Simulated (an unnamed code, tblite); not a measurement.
# SiGe with GFN2-xTB from a Python script

These are simulated results from tblite 0.8.0, not measurements. The cell began as a database structure and was relaxed with r2SCAN in plane waves (unnamed code). All runs are without spin polarisation.

The symmetry is P6_3mc (No. 186, hexagonal); conventional cell a = 3.905 Å, c = 6.451 Å, 21.30 Å³ an atom. Si is surrounded by 4 Ge at 2.40–2.41 Å; Ge is surrounded by 4 Si at 2.40–2.41 Å.

tblite solves periodic systems at the zone centre alone, so the script builds a cluster of 3×3×2 conventional cells (72 atoms), which folds in a coarse mesh of k points.

The script, run.py:

```python
import json
from ase import Atoms
from ase.build import make_supercell
from ase.units import Bohr, GPa, Hartree
from tblite.interface import Calculator

atoms = Atoms(['Si', 'Si', 'Ge', 'Ge'],
              cell=[[3.905416, 0.0, 0.0], [-1.952708, 3.382189, -0.0], [0.0, 0.0, 6.450569]],
              scaled_positions=[[0.666667, 0.333333, 0.874524], [0.333333, 0.666667, 0.374524], [0.666667, 0.333333, 0.500475], [0.333333, 0.666667, 0.000475]],
              pbc=True)
cluster = make_supercell(atoms, [[3, 0, 0], [0, 3, 0], [0, 0, 2]])
calc = Calculator('GFN2-xTB', cluster.numbers, cluster.positions / Bohr, lattice=cluster.cell[:] / Bohr, periodic=cluster.pbc)
calc.set('temperature', 0.02 / Hartree)
calc.set('max-iter', 150)
res = calc.singlepoint()
levels = res.get('orbital-energies') * Hartree
nv = round(res.get('orbital-occupations').sum() / 2)
cells = len(cluster) // len(atoms)
out = {'energy_per_cell': res.get('energy') * Hartree / cells, 'homo': levels[nv - 1], 'lumo': levels[nv],
       'stress': (-res.get('virial') * Hartree / cluster.get_volume() / GPa).tolist(), 'charges': res.get('charges')[:len(atoms)].tolist(), 'electrons': 2 * nv / cells}
json.dump(out, open('results.json', 'w'))
for key, value in out.items():
    print(key, value)
```

Command: `python run.py`.

The log:

```
------------------------------------------------------------
  cycle        total energy    energy error   density error
------------------------------------------------------------
      1     -122.9045200364  -1.2349645E+02   2.3974572E-01
      2     -100.4815588106   2.2422961E+01   4.8563583E-01
      3     -132.3214709762  -3.1839912E+01   5.3486131E-02
      4     -132.3182259318   3.2450445E-03   4.6046497E-02
      5     -132.3414687559  -2.3242824E-02   5.9152726E-02
      6     -132.1373663938   2.0410236E-01   4.1742263E-02
      7     -132.3283441311  -1.9097774E-01   3.8916720E-03
      8     -132.3285355864  -1.9145522E-04   2.7316382E-03
      9     -132.3286548090  -1.1922265E-04   1.3071188E-03
     10     -132.3285359737   1.1883529E-04   1.6189769E-03
     11     -132.3287288755  -1.9290179E-04   4.3688599E-04
     12     -132.3287352517  -6.3762140E-06   3.3723360E-04
     13     -132.3287361766  -9.2488054E-07   3.0074171E-04
     14     -132.3287404026  -4.2259574E-06   1.0813347E-04
     15     -132.3287407257  -3.2311382E-07   6.2641588E-05
     16     -132.3287408497  -1.2403308E-07   4.3437858E-05
     17     -132.3287409326  -8.2877790E-08   3.1053455E-05
     18     -132.3287409801  -4.7512259E-08   6.8514436E-06
------------------------------------------------------------

energy_per_cell -200.0471362737691
homo -7.556735950333645
lumo -5.815177283322717
stress [[-2.148789940384231, 0.0001130592123942925, 2.9010797542910706e-08], [0.00011305921239469918, -2.148641378149516, -1.6701663461446498e-08], [2.9010797882023328e-08, -1.6701663494650074e-08, -4.344523483063842]]
charges [0.09598671706798725, 0.09595843032589084, -0.09595699119724158, -0.09598919220219398]
electrons 16.0
```

The cycle table is in hartree for the whole cluster, and the lines after it are in eV (the energy for one cell). The printed stress is in GPa and positive in compression, and the pressure is its mean diagonal.

GFN2-xTB gives a gap of 1.74 eV. On the same cell, plane-wave PBE (unnamed code, 12×12×4 k points and the special points) gives a gap of 0.45 eV and r2SCAN a gap of 0.66 eV; on shared hosts these took about 12 and 28 core-seconds on the 4-atom cell. Semilocal gaps usually lie below measured ones. xTB was fitted to molecules, so gaps, charges and pressures of solids can be far off, and the gap also depends on the size of the cluster.

The same script was run on cells scaled at fixed shape and fractional coordinates:

```json
{"volume (Å³/atom)": "18.75", "energy (meV/atom)": "36.8", "pressure (GPa, positive in compression)": "9.79", "gap (eV)": "1.75"}
{"volume (Å³/atom)": "20.02", "energy (meV/atom)": "-5.7", "pressure (GPa, positive in compression)": "1.80", "gap (eV)": "1.78"}
{"volume (Å³/atom)": "21.30", "energy (meV/atom)": "0.0", "pressure (GPa, positive in compression)": "-2.88", "gap (eV)": "1.74"}
{"volume (Å³/atom)": "22.58", "energy (meV/atom)": "34.9", "pressure (GPa, positive in compression)": "-5.81", "gap (eV)": "1.69"}
{"volume (Å³/atom)": "23.86", "energy (meV/atom)": "86.0", "pressure (GPa, positive in compression)": "-6.87", "gap (eV)": "1.61"}
```

A Birch-Murnaghan fit puts the minimum at 20.44 Å³/atom, 4.0 % below the given cell, with a bulk modulus of 80.8 GPa at fixed shape.

xTB was fitted mostly to molecules, and a small cluster samples few k points, so gaps, pressures and kinks along a curve can be far from a solid's.

Spin-orbit coupling is left out.
